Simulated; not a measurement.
# 1 layer of CoCl2: levels at named points, part 2 of 3

Take 1 layer of CoCl2 out of the relaxed bulk and relax. Aim: the gap, band edges and levels at named points of 1 layer of CoCl2.

DFT PBE+D3(BJ), scalar-relativistic, plane waves, PAW. Earlier steps stand in the parts before. Steps at another level of theory say so in their titles or inputs.

## (9) Relaxing again with PBE

File input.yaml:

```yaml
crystal:
  lattice:
    - [3.5003602816, 0.0, 0.0]
    - [-1.7501801408, 3.0314009263, 0.0]
    - [0.0, 0.0, 31.3475630995]
  atoms:
    - { symbol: Cl, position: [0.3333333333, 0.6666666667, 0.457276458], spin: 0.2 }
    - { symbol: Co, position: [0.6666666667, 0.3333333333, 0.5], spin: 2.75 }
    - { symbol: Cl, position: [0.0, 0.0, 0.542723542], spin: 0.2 }
  periodic: [true, true, false]
basis:
  ecutwfc: 420
kpoints:
  mp_grid: { grid: [12, 12, 1] }
hamiltonian:
  xc: pbe
scf:
  occupations: { method: gaussian, width: 0.02 }
output:
  forces: true
  stress: true
  eigenvalues: true
  populations: true
  write_density: true
  write_potential: true
  elf: true
  volumetric_format: npy
magnetization:
  spin_polarized: true
relax:
  adjacent_minimum: "off"
  f_tol: 0.005
  max_steps: 50
  cell: { stress_2d_tol: 0.02 }
```

Run with:

```console
$ dft run input.yaml --threads 2 --pin off --max-ram 5120MiB --backend cpu --events-out ev --progress --plain --runs-dir out
```

The program printed:

```text
Warning: RAYON_NUM_THREADS=2 ignored (pool sized by the plan → 2); use --threads N
Engine: dft, x86_64-unknown-linux-gnu
Pseudopotentials: kind: paw
Pseudopotential: Cl, paw, valence charge 7, recommended cutoff 420 eV (normal), Cl.paw
Pseudopotential: Co, paw, valence charge 17, recommended cutoff 420 eV (normal), Co.paw
Functional definition: PBE
  parameter kappa = 0.804
  parameter beta = 0.06672455060314922
  exchange = pbe_x(kappa = kappa, mu = beta*pi^2/3)
  correlation = pbe_c(beta = beta)
Crystal: 3 atoms, lattice volume = 332.629 Å³
Basis set: ecut = 420 eV, 6483 PW (Γ), exchange–correlation on 48×48×432 points (8 copies of the dense FFT grid, shifted against one another)
Bands: 22, of which v1, the nominal top of the filled ones, is band 16 counted from 1 (15 counted from 0)
Symmetry: 12 space group operations
Space group: P-3m1 (ITA 164), of the structure as read, at distance tolerance 6.9e-5 Å
Magnetic group: BNS 164.85 (UNI 1315), of the structure as read, at distance tolerance 6.9e-5 Å
k-points: 19 of 144
Non-local potential: Cl, projectors of the file, l = 0: 2, l = 1: 2, l = 2: 2
Non-local potential: Co, projectors of the file, l = 0: 3, l = 1: 2, l = 2: 3, l = 3: 1
PAW form: soft (Blöchl's): semilocal exchange-correlation on the pseudo side does not see the compensation charge
PAW one-centre angular grid: Cl, 110 points (default); XC on 64 Gauss nodes
PAW one-centre angular grid: Co, 590 points (default); XC on 64 Gauss nodes
Initial density: superposition of atomic densities (neutral atoms: chi_scale 0, normalization atom)
Starting moments: Σ|m| = 3.15 μB on 3 of 3 sites
Initial wavefunctions: pseudopotential atomic-orbital guess
Functional: x = pbe(κ = 0.804, μ = 0.2195149727645171), c = pbe(β = 0.06672455060314922)
iter 1 solved again at ethr=1.08e-3 eV; its pass at ethr=3.10e-3 eV (dr2=3.35e-1 eV) is discarded
SCF iter   1: F=—  HF=-7285.140291 eV  |F-HF|=—  |Δ(HF+E_count)|=         —  Δρ=1.07e-2 (↑8.21e-3 ↓1.07e-2)  dr2=3.35e-1  dr2_m=1.31e-1  M=3.000 μB ∫|m|=3.010 μB  β_m=0.30  ethr=1.08e-3  ⟨swp⟩=1.2  Hψ=8447  notcnv=0
Mixer restart at iter 1: flushing history
preconditioner: auto → LDOS  [metal: Δε(μ)=0.004 eV  Ē_g=10.579 eV  σ=0.020 eV  W_gap=0.11  n_scr=18 (ndim 8)  ℏωp=9.8 eV  f_vac=0.798  D(μ)=18.21/eV (n_scr^D=168)]
spin=Collinear: LDOS preconditioning applied to the charge; magnetization (m = ρ↑ − ρ↓) channel mixes plain (no charge-response kernel on spin).
SCF iter   2: F=—  HF=-7285.945876 eV  |F-HF|=—  |Δ(HF+E_count)|=   8.06e-1  Δρ=8.57e-3 (↑3.96e-3 ↓8.57e-3)  dr2=9.08e-2  dr2_m=7.40e-2  M=3.000 μB ∫|m|=3.014 μB  β_m=0.52  ethr=1.08e-3  ⟨swp⟩=4.7  Hψ=1848  notcnv=0  defer=5
SCF iter   3: F=—  HF=-7286.908787 eV  |F-HF|=—  |Δ(HF+E_count)|=         —  Δρ=1.10e-2 (↑2.40e-3 ↓1.10e-2)  dr2=1.36e-1  dr2_m=9.16e-2  M=3.000 μB ∫|m|=3.029 μB  β_m=1.00  ethr=2.93e-4  ⟨swp⟩=3.9  Hψ=2224  notcnv=0  defer=68  κ⁻¹=1.0e0(r=1)
SCF iter   4: F=—  HF=-7286.875962 eV  |F-HF|=—  |Δ(HF+E_count)|=   3.28e-2  Δρ=3.61e-3 (↑3.61e-3 ↓2.72e-3)  dr2=1.21e-1  dr2_m=2.17e-3  M=3.000 μB ∫|m|=3.035 μB  β_m=0.52  ethr=1.61e-4  ⟨swp⟩=3.2  Hψ=1924  notcnv=0  defer=68
SCF iter   5: F=—  HF=-7286.850428 eV  |F-HF|=—  |Δ(HF+E_count)|=   2.55e-2  Δρ=1.53e-3 (↑7.99e-4 ↓1.53e-3)  dr2=3.39e-3  dr2_m=2.53e-3  M=3.000 μB ∫|m|=3.032 μB  β_m=0.66  ethr=1.61e-4  ⟨swp⟩=3.8  Hψ=1968  notcnv=0  defer=70
SCF iter   6: F=—  HF=-7286.865898 eV  |F-HF|=—  |Δ(HF+E_count)|=   1.55e-2  Δρ=4.43e-4 (↑2.29e-4 ↓4.43e-4)  dr2=5.21e-4  dr2_m=2.15e-4  M=3.000 μB ∫|m|=3.035 μB  β_m=0.74  ethr=1.09e-5  ⟨swp⟩=3.2  Hψ=1982  notcnv=0  defer=86
SCF iter   7: F=—  HF=-7286.867005 eV  |F-HF|=—  |Δ(HF+E_count)|=   1.11e-3  Δρ=1.85e-4 (↑1.64e-4 ↓1.85e-4)  dr2=4.78e-4  dr2_m=1.57e-5  M=3.000 μB ∫|m|=3.036 μB  β_m=0.60  ethr=1.68e-6  ⟨swp⟩=3.2  Hψ=1957  notcnv=0  defer=86
SCF iter   8: F=—  HF=-7286.866877 eV  |F-HF|=—  |Δ(HF+E_count)|=   1.28e-4  Δρ=7.16e-5 (↑3.49e-5 ↓7.16e-5)  dr2=7.55e-6  dr2_m=5.55e-6  M=3.000 μB ∫|m|=3.037 μB  β_m=0.67  ethr=1.54e-6  ⟨swp⟩=2.4  Hψ=1487  notcnv=0  defer=86
SCF iter   9: F=—  HF=-7286.866883 eV  |F-HF|=—  |Δ(HF+E_count)|=   5.97e-6  Δρ=1.47e-5 (↑1.47e-5 ↓1.37e-5)  dr2=5.16e-7  dr2_m=4.08e-7  M=3.000 μB ∫|m|=3.037 μB  β_m=0.83  ethr=2.43e-8  ⟨swp⟩=3.2  Hψ=1901  notcnv=0  defer=86
SCF iter  10: F=—  HF=-7286.866888 eV  |F-HF|=—  |Δ(HF+E_count)|=   5.48e-6  Δρ=2.30e-6 (↑2.30e-6 ↓1.77e-6)  dr2=2.36e-8  dr2_m=3.14e-9  M=3.000 μB ∫|m|=3.037 μB  β_m=0.77  ethr=1.66e-9  ⟨swp⟩=3.0  Hψ=1796  notcnv=0  defer=86
iter 11 did not close the SCF: its close was put off until two iterations running show no level that it waits for move by more than its bar (scf_convergence_deferred on its scf_iter line)
SCF iter  11: F=-7286.866888 eV  HF=-7286.866888 eV  |F-HF|=4.44e-9  |Δ(HF+E_count)|=   7.76e-8  Δρ=8.47e-7 (↑5.89e-7 ↓8.47e-7)  dr2=1.08e-9  dr2_m=8.04e-10  M=3.000 μB ∫|m|=3.037 μB  β_m=0.88  ethr=7.62e-11  ⟨swp⟩=19.4  Hψ=8049  notcnv=0
iter 12 did not close the SCF: its close was put off until two iterations running show no level that it waits for move by more than its bar (scf_convergence_deferred on its scf_iter line)
SCF iter  12: F=-7286.866888 eV  HF=-7286.866888 eV  |F-HF|=3.29e-10  |Δ(HF+E_count)|=   4.29e-9  Δρ=2.36e-7 (↑2.26e-7 ↓2.36e-7)  dr2=3.77e-10  dr2_m=3.65e-11  M=3.000 μB ∫|m|=3.037 μB  β_m=0.84  ethr=3.50e-12  ⟨swp⟩=9.4  Hψ=5705  notcnv=0
SCF iter  13: F=-7286.866888 eV  HF=-7286.866888 eV  |F-HF|=6.55e-11  |Δ(HF+E_count)|=  5.34e-10  Δρ=3.85e-8 (↑1.97e-8 ↓3.85e-8)  dr2=6.20e-12  dr2_m=1.06e-12  M=3.000 μB ∫|m|=3.037 μB  ethr=1.22e-12  ⟨swp⟩=8.0  Hψ=5244  notcnv=0
SCF 1 converged in 13 iterations: F = -7286.866888 eV  dr2 = 6.20e-12
relax step   1: F+E_penalty+E_count = -7286.86688848 eV  Δ(F+E_penalty+E_count) = +0.000e0 eV  max|allowed force component| = 5.695e-2 eV/Å  Δτ_max = 0.0000 Å  P = +0.884 N/m  Ω = 332.629 Å³  fix = [c, alpha, beta]  reactions: c +0.000 N/m  (13 SCF iters, dr2 threshold 1.00e-7 eV, accepted)
[... 16 lines left out ...]
relax step   2: F+E_penalty+E_count = -7286.87162845 eV  Δ(F+E_penalty+E_count) = -4.740e-3 eV  max|allowed force component| = 4.195e-2 eV/Å  Δτ_max = 0.0076 Å  P = +0.516 N/m  Ω = 336.731 Å³  energy of the carried Pulay correction = -2.090e-4 eV  fix = [c, alpha, beta]  reactions: c +0.000 N/m  (7 SCF iters, dr2 threshold 3.00e-7 eV, accepted)
[... 16 lines left out ...]
relax step   3: F+E_penalty+E_count = -7286.87344995 eV  Δ(F+E_penalty+E_count) = -1.821e-3 eV  max|allowed force component| = 5.293e-2 eV/Å  Δτ_max = 0.0017 Å  P = -0.081 N/m  Ω = 341.642 Å³  energy of the carried Pulay correction = -4.559e-4 eV  fix = [c, alpha, beta]  reactions: c -0.000 N/m  (8 SCF iters, dr2 threshold 3.00e-7 eV, accepted)
[... 13 lines left out ...]
relax step   4: F+E_penalty+E_count = -7286.87319978 eV  Δ(F+E_penalty+E_count) = +2.502e-4 eV  max|allowed force component| = 4.863e-2 eV/Å  Δτ_max = 0.0192 Å  P = -0.017 N/m  Ω = 343.909 Å³  energy of the carried Pulay correction = -5.686e-4 eV  fix = [c, alpha, beta]  (7 SCF iters, dr2 threshold 1.75e-7 eV, rejected (line search))
[... 16 lines left out ...]
relax step   5: F+E_penalty+E_count = -7286.87383829 eV  Δ(F+E_penalty+E_count) = -3.883e-4 eV  max|allowed force component| = 4.310e-5 eV/Å  Δτ_max = 0.0084 Å  P = +0.007 N/m  Ω = 342.087 Å³  energy of the carried Pulay correction = -4.781e-4 eV  fix = [c, alpha, beta]  reactions: c +0.000 N/m  (10 SCF iters, accepted)
[... 22 lines left out ...]
relax step   6: F+E_penalty+E_count = -7286.87435175 eV  Δ(F+E_penalty+E_count) = -5.135e-4 eV  max|allowed force component| = 1.401e-5 eV/Å  Δτ_max = 0.0000 Å  P = +0.012 N/m  Ω = 342.087 Å³  fix = [c, alpha, beta]  reactions: c +0.000 N/m  stress off target by 1.20e-2 N/m on what of the cell is left free  SCF on the basis re-selected at this cell (its energy is not comparable with the rows above)  (17 SCF iters)
basis re-selected at this cell: Δ(F+E_penalty+E_count) = -5.135e-4 eV, ΔP = +0.005 N/m vs the last step (what re-selecting the basis moved, of the pressure what is left beyond the Pulay correction that the steps carried, after the strain that the cell walked since its last selection, with what the two solves' SCF thresholds leave and, on support functions, any second-order correction that the steps lacked; it is no measure of the basis error at this ecutwfc). This SCF's stress stands 1.20e-2 N/m from its target on what of the cell is left free (relax.cell.stress_2d_tol is 2.00e-2 N/m) and its largest allowed force component is 1.40e-5 eV/Å (relax.f_tol is 5.00e-3 eV/Å): within both
WARN: The output density's exchange-correlation potential varies sharply where the density is thin. Do not read a vacuum level from v_tot or v_xc, or from such a field of the output density. On a cell that repeats whose density bears no net charge and no dipole along the vacuum's axis use v_es (v_loc + v_h of the components); under efield.dipole_correction with no amplitude use v_es + v_field, which holds any external_charges[].barrier, or the levels of the report's work_function block, which leave it out; under a non-zero efield.amplitude the vacuum is tilted and has no level; on a cell that repeats and bears such a dipole with no correction it is tilted too, and efield.dipole_correction with no amplitude gives each side of its ramp a level where efield: is served; in a cell that repeats whose density bears a net charge (total_charge, or a fill off its count) it is curved and has none; of a slab under crystal.periodic whose density bears no net charge use v_es, which has a level on each side, short of where the two are joined; of another it falls or rises all the way out and has none; of a slab beside external_charges read slab_vacuum_level instead, which it has where they leave it neutral. The grid or the basis barely resolves most such structure, and the values can differ between equally converged runs; as a rule a tighter scf.convergence.dr2_threshold does not remove it. Where the density itself ripples (under the LDA too) a higher basis.ecutwfc lessens it. The files hold the spikes' plane waves up to the density's cutoff. Files: v_tot_of_output_density and the like, and their columns of v_z.tsv (output.write_potential); v_xc_of_output_density and the like, and their columns of v_comp_z.tsv (output.write_potential_components). Measured: with its Gaussian average of σ = 0.25 Å subtracted twice, the exchange-correlation potential is over 0.1 eV at 76 of the grid points where the equally averaged density (valence and model cores) is under 1e-3 e/Å³, and 0.199 eV at the most among them, at an averaged density of 7.7e-10 e/Å³. The input density's (outcome.potential() and, of a run that writes arrays, v_tot and v_xc) is over 0.1 eV, so measured, at 90 points of its own thin density, 0.231 eV at the most. See output.write_potential in the manual, Limitations
SCF converged after 17 iterations
Magnetization: 3.0000 μB (17.0000 up, 14.0000 down)
Absolute magnetization: 3.0362 μB (∫|ρ↑−ρ↓|, with the PAW one-centre terms)
Spin contamination: 0.0055 ħ² per cell (⟨S²⟩ above its minimum at these occupations)
Per-site moments (μB) at R_I (Å): [(0.1741478240372083, 1.00670289651132), (2.510459803314747, 1.0067028965113198), (0.17414782403720758, 1.0067028965113198)]
Free energy (F): -7286.874352 eV
Harris-Foulkes:  -7286.874352 eV  (|F-HF|=2.73e-11)
Internal energy: -7286.874352 eV  (E = F + TS)
E sigma→0 (E₀):  -7286.874352 eV
Fermi energy:    -6.111427 eV
--- Per-component energies (eV) ---
  E_band       = -846.576548
  E_kinetic    = 764.338286
  E_local      = -57630.027679  (includes V_loc(G=0)·N_el)
  E_nonlocal   = 522.157386
  E_hartree    = 28213.451514
  E_xc         = -368.583574
  E_vxc        = -442.951163  (∫ρ·V_xc dr)
  E_paw        = -2837.549735  (= ΣΔE_a)
  E_vpaw       = -486.996712  (= ΣTr[D̂ρ^β])
  E_aug_tail   = 0.000263  (compensation charges beyond the density's cutoff)
  E_ewald      = 24049.339186
  E_smearing   = -0.000000  (= −TS)
  E_closure    = -0.000000  (closes the sum)
  Σ components = -7286.874352   (vs F -7286.874352, Δ=0.00e0)
--- Forces (eV/Å), atoms counted from 1 ---
  atom   1  Cl     0.00000000    -0.00000000    -0.00001401
  atom   2  Co     0.00000000     0.00000000     0.00000000
  atom   3  Cl    -0.00000000     0.00000000     0.00001401
  max |Σ_I F_I| component: 3.39e-21 eV/Å
--- 2D stress c σ (N/m, compression-positive) ---
        0.012028       0.000000       0.000000
        0.000000       0.012028       0.000000
        0.000000       0.000000       0.000000
  P = ½ c Tr σ = 0.0120 N/m
--- Band table (eV; the first three rows and the last of 38) ---
  k-point 0 ↑: bands = ["-102.7516", "-66.5142", "-65.7777", "-65.7777", "-22.0923", "-21.2488", "-11.5270", "-10.6734", "-10.6734", "-8.8615", "-8.6147", "-8.3432", "-8.3432", "-8.2615", "-8.2615", "-6.6105", "-6.6105", "-2.0271", "-0.7679 (-0.7679°)", "-0.2726 (-0.2760°)", "-0.0657", "0.4989"]
[... 2 lines left out ...]
  k-point 18 ↓: bands = ["-99.7099", "-63.2203", "-62.9664", "-62.9664", "-20.8770", "-20.8770", "-11.1042", "-10.6976", "-10.6976", "-9.6860", "-9.0896", "-9.0896", "-6.3288", "-6.3288", "-5.9189", "-4.7019", "-4.7019", "0.1937", "2.1209", "2.1209", "3.1146", "3.2208"]
  ° read free of the cell's end (the report's vacuum.weakly_bound_levels)
--- Relaxed structure (5 steps of the walk, 4 accepted, 1 SCFs on fresh bases) ---
  F+E_penalty+E_count = -7286.87435175 eV   max|allowed force component| = 1.401e-5 eV/Å   (the final SCF, on the basis selected at the relaxed cell)
  cell:  # Å, volume = 342.0870 Å³
    - [3.5497768155757456, -9.081063357433321e-34, -6.296142356021687e-81]
    - [-1.7748884077878728, 3.074196900053624, -5.1946827601884926e-82]
    - [-5.638525863326981e-80, -3.792583932344326e-80, 31.3475630995]
  atoms:
    - { symbol: Cl, position: [0.3333333333333333, 0.6666666666666666, 0.4577311138987345] }
    - { symbol: Co, position: [0.6666666666666666, 0.3333333333333333, 0.5] }
    - { symbol: Cl, position: [1.5068250903001492e-19, 3.377820283976138e-33, 0.5422688861012654] }
--- Löwdin populations: 3 sites ---
  site symbol       q [e]    m [muB]
     0     Cl      7.4175     0.2452
     1     Co     15.9948     2.5133
     2     Cl      7.4175     0.2452
  spilling = 0.005488 (of n_electrons = 31.000000)
```

It took 3.5 min on 2 threads of Intel Xeon at 2.50GHz (Skylake/Cascade Lake), shared host; peak memory 0.74 GiB.

The steps of the relaxation:

| step | E - E(step 1) (eV/cell) | largest force component (eV/Å) | pressure (GPa) | volume (Å³) |
| --- | --- | --- | --- | --- |
| 1 | 0.0000 | 0.0570 | n/a | 332.63 |
| 2 | -0.0047 | 0.0420 | n/a | 336.73 |
| 3 | -0.0066 | 0.0529 | n/a | 341.64 |
| 4 | -0.0063 | 0.0486 | n/a | 343.91 |
| 5 | -0.0070 | 0.0000 | n/a | 342.09 |
| 6 | -0.0075 | 0.0000 | n/a | 342.09 |

Step 1 is the start. Step 6 repeats the geometry before it on a plane-wave basis chosen anew for that cell, so its energy need not be comparable with the rows above. Step 4 was tried and not accepted.

|  | before | after | change |
| --- | --- | --- | --- |
| a (Å) | 3.500 | 3.550 | +1.4 % |
| b (Å) | 3.500 | 3.550 | +1.4 % |
| shortest distance (Å) | 2.424 | 2.440 | +0.7 % |
| space group (0.01 Å) | P-3m1 | P-3m1 | same |

The run keeps the 12 symmetry operations of the start, so it could not have lowered the symmetry.

(Part 2 of 3 ends here.)
